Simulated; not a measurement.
**LiPt2 (Fd-3m): relaxations under a series of pressures from a Python script**

Wanted for LiPt2 (Fd-3m): relaxations under a series of pressures.

Program: an electronic-structure code through its Python package. Level of theory: DFT r2SCAN, plane waves, PAW. These are calculated values, not measurements.

## 1. The system

It takes space group Fd-3m (No. 227, cubic). Conventional cell: a = 7.600 Å, b = 7.600 Å, c = 7.600 Å, α = 90.00°, β = 90.00°, γ = 90.00°. Around Li (site symmetry -43m) lie 12 Pt at 3.15 Å and 4 Li at 3.29 Å. Pt (site symmetry -3m) is surrounded by 6 Pt at 2.69 Å and 6 Li at 3.15 Å.

The script holds or builds the structure itself.

## 2. The script

Contents of lipt2_compress.py:

```python
"""Volume and enthalpy of LiPt2 against pressure."""

import dft as az
from ase import Atoms
import numpy as np
import pandas as pd

KSPACING = 0.29
SMEARING = "Fermi-Dirac"

def edges_and_angles(cell):
    cell = np.asarray(cell)
    a, b, c = np.linalg.norm(cell, axis=1)
    cosines = cell[1] @ cell[2] / (b * c), cell[0] @ cell[2] / (a * c), cell[0] @ cell[1] / (a * b)
    return (a, b, c, *np.degrees(np.arccos(cosines)))

atoms = Atoms(
    ["Li", "Li", "Pt", "Pt", "Pt", "Pt"],
    scaled_positions=[
        [0.0, 0.0, 0.0],
        [0.25, 0.25, 0.25],
        [0.625, 0.625, 0.625],
        [0.125, 0.625, 0.625],
        [0.625, 0.625, 0.125],
        [0.625, 0.125, 0.625],
    ],
    cell=[
        [0.0, 3.8, 3.8],
        [3.8, 0.0, 3.8],
        [3.8, 3.8, 0.0],
    ],
    pbc=True,
)
xtal = az.Crystal.from_ase(atoms)

calculation = xtal.calculation()
calculation = calculation.functional(az.Functional.R2SCAN).kpoints(spacing=KSPACING)
calculation = calculation.occupations(SMEARING, width=100 * az.meV)

# H = F + PV, with 1 GPa A^3 = 1/160.21766 eV
rows = []
for pressure in [0, 2, 4, 6, 8]:
    out = calculation.relax(cell=True, pressure=pressure).run()
    cell = out.lattice.cell_ang
    n_atoms = len(out.lattice.sites)
    volume = abs(np.linalg.det(cell)) / n_atoms
    enthalpy = out.report["free_energy_ev"] / n_atoms + pressure * volume / 160.21766
    rows.append((pressure, volume, enthalpy, *edges_and_angles(cell)))
    print(f"{pressure} GPa done: {volume:.4f} A^3/atom")

table = pd.DataFrame(rows, columns=["P_GPa", "V_A3_atom", "H_eV_atom", "a", "b", "c", "alpha", "beta", "gamma"])
print(table.round(4).to_string(index=False))
p, v = np.array([row[0] for row in rows], float), np.array([row[1] for row in rows])
print("mean bulk modulus between rows (GPa):", np.round(-np.diff(p) / np.diff(np.log(v)), 1))
```

## 3. What the engine is handed

The package turns the script's settings into the engine's input (first run):

```yaml
crystal:
  lattice:
    - [0.0, 3.8, 3.8]
    - [3.8, 0.0, 3.8]
    - [3.8, 3.8, 0.0]
  atoms:
    - { symbol: Li, position: [0.0, 0.0, 0.0] }
    - { symbol: Li, position: [0.25, 0.25, 0.25] }
    - { symbol: Pt, position: [0.625, 0.625, 0.625] }
    - { symbol: Pt, position: [0.12499999999999992, 0.625, 0.625] }
    - { symbol: Pt, position: [0.625, 0.625, 0.12500000000000003] }
    - { symbol: Pt, position: [0.6250000000000001, 0.12499999999999997, 0.625] }
kpoints:
  mp_grid:
    kspacing: 0.29
hamiltonian:
  xc: r2scan
scf:
  occupations:
    method: fermi_dirac
    width: 0.1
relax:
  cell:
    p_target: 0.0
```

## 4. Launch

Run with:

```sh
$ python lipt2_compress.py
```

Standard output:

```text
DeckWarning: basis.ecutwfc = 500 eV, auto-derived from the records' recommended cutoffs: set by Li (their level for a meta-GGA)
0 GPa done: 16.7883 A^3/atom
2 GPa done: 16.5708 A^3/atom
4 GPa done: 16.3691 A^3/atom
6 GPa done: 16.1790 A^3/atom
8 GPa done: 16.0048 A^3/atom
 P_GPa  V_A3_atom  H_eV_atom      a      b      c  alpha  beta  gamma
     0    16.7883 -8426.6864 5.2227 5.2227 5.2227   60.0  60.0   60.0
     2    16.5708 -8426.4782 5.2000 5.2000 5.2000   60.0  60.0   60.0
     4    16.3691 -8426.2726 5.1788 5.1788 5.1788   60.0  60.0   60.0
     6    16.1790 -8426.0695 5.1587 5.1587 5.1587   60.0  60.0   60.0
     8    16.0048 -8425.8687 5.1401 5.1401 5.1401   60.0  60.0   60.0
mean bulk modulus between rows (GPa): [153.3 163.3 171.3 184.8]
```

(Warnings from the package without file and line.)

Run time: 2.6 min. Hardware: 1 thread of Arm Neoverse V2, shared host; peak memory 0.79 GiB.

## 5. Run by run

From the records of these 5 runs:

```
run  pressure asked (GPa)  energy from run 1 (meV/atom)  final volume (Å³/atom)  pressure (GPa)  SCF cycles in all  CPU time (s)
  1                     0                          0.00                   16.79           -0.02                 34            34
  2                     2                          1.32                   16.57            1.97                 31            30
  3                     4                          5.04                   16.37            3.97                 31            30
  4                     6                         10.93                   16.18            5.98                 35            35
  5                     8                         18.49                   16.00            7.95                 29            29
```

Energies are free energies F = E - TS of the smeared occupations. 

## 6. Path of the relaxation of run 1

Step by step:

```csv
step,E - E(step 1) (eV/cell),largest force component (eV/Å),pressure (GPa),volume (Å³)
1,0.0000,0.0000,-10.15,109.74
2,-0.1114,0.0000,11.17,94.46
3,-0.3079,0.0000,-1.66,101.90
4,-0.3142,0.0000,-0.21,100.87
5,-0.3143,0.0000,0.00,100.73
6,-0.3124,0.0000,-0.02,100.73
```

Step 1 is the start. Step 6 repeats the geometry before it on a plane-wave basis chosen anew for that cell, so its energy need not be comparable with the rows above.

Lengths and angles in the start's conventional setting:

«Before» is this run's own start.

|  | before | after | change |
| --- | --- | --- | --- |
| a (Å) | 7.600 | 7.386 | -2.8 % |
| b (Å) | 7.600 | 7.386 | -2.8 % |
| c (Å) | 7.600 | 7.386 | -2.8 % |
| volume (Å³/atom) | 18.29 | 16.79 | -8.2 % |
| shortest distance (Å) | 2.687 | 2.611 | -2.8 % |
| space group (0.01 Å) | Fd-3m | Fd-3m | same |

The run keeps the 48 symmetry operations of the start, so it could not have lowered the symmetry.

## 7. Path of the relaxation of run 5

Step by step:

```
step  E - E(step 1) (eV/cell)  largest force component (eV/Å)  pressure (GPa)  volume (Å³)
   1                   0.0000                          0.0000          -10.15       109.74
   2                  -0.1114                          0.0000           11.17        94.46
   3                  -0.2245                          0.0000            7.14        96.46
   4                  -0.2042                          0.0000            7.97        96.03
   5                  -0.2015                          0.0000            7.95        96.03
```

Step 1 is the start. Step 5 repeats the geometry before it on a plane-wave basis chosen anew for that cell, so its energy need not be comparable with the rows above.

Lengths and angles in the start's conventional setting:

«Before» is this run's own start.

|  | before | after | change |
| --- | --- | --- | --- |
| a (Å) | 7.600 | 7.269 | -4.4 % |
| b (Å) | 7.600 | 7.269 | -4.4 % |
| c (Å) | 7.600 | 7.269 | -4.4 % |
| volume (Å³/atom) | 18.29 | 16.00 | -12.5 % |
| shortest distance (Å) | 2.687 | 2.570 | -4.4 % |
| space group (0.01 Å) | Fd-3m | Fd-3m | same |

Forces and stress were held to the start's 48 operations: a distortion of lower symmetry was not tested.

Under a set pressure the enthalpy E + pV is minimised, so E itself may rise.

## 8. What came out

| quantity | value |
| --- | --- |
| bulk modulus between neighbouring pressures | 153.3 to 184.8 GPa |
| runs compared | 5 |
| range of energy | 18.49 meV/atom |

**Reading.** The crystal stiffens as it is compressed. The volume falls from 16.79 Å³ an atom at 0 GPa to 16.00 at 8 GPa, by 4.7 %. Between 0 and 2 GPa, -V dP/dV is about 153 GPa, a mean over that step. In run 1, over 4 moves the cell shrank by 8.2 % in volume, and the space group stayed Fd-3m. In run 5, the volume shrank by 12.5 % over 3 moves under the 8 GPa asked, and the space group stayed Fd-3m. What to keep in mind:
- Spin is left out of this run.
- At a fixed pressure a relaxation lowers the enthalpy F + PV, while F alone can rise.
- The mesh is modest for a metal, so energies can be off by several to tens of meV an atom and pressures by half a GPa or more; differences at equal mesh fare better.
- Edges and angles that the script prints are those of the cell as typed, here a primitive one.
- Spin-orbit coupling, which matters for elements this heavy, is left out.
- Symmetry holds the cell in this phase, so another phase that may be stable under pressure is not reached.
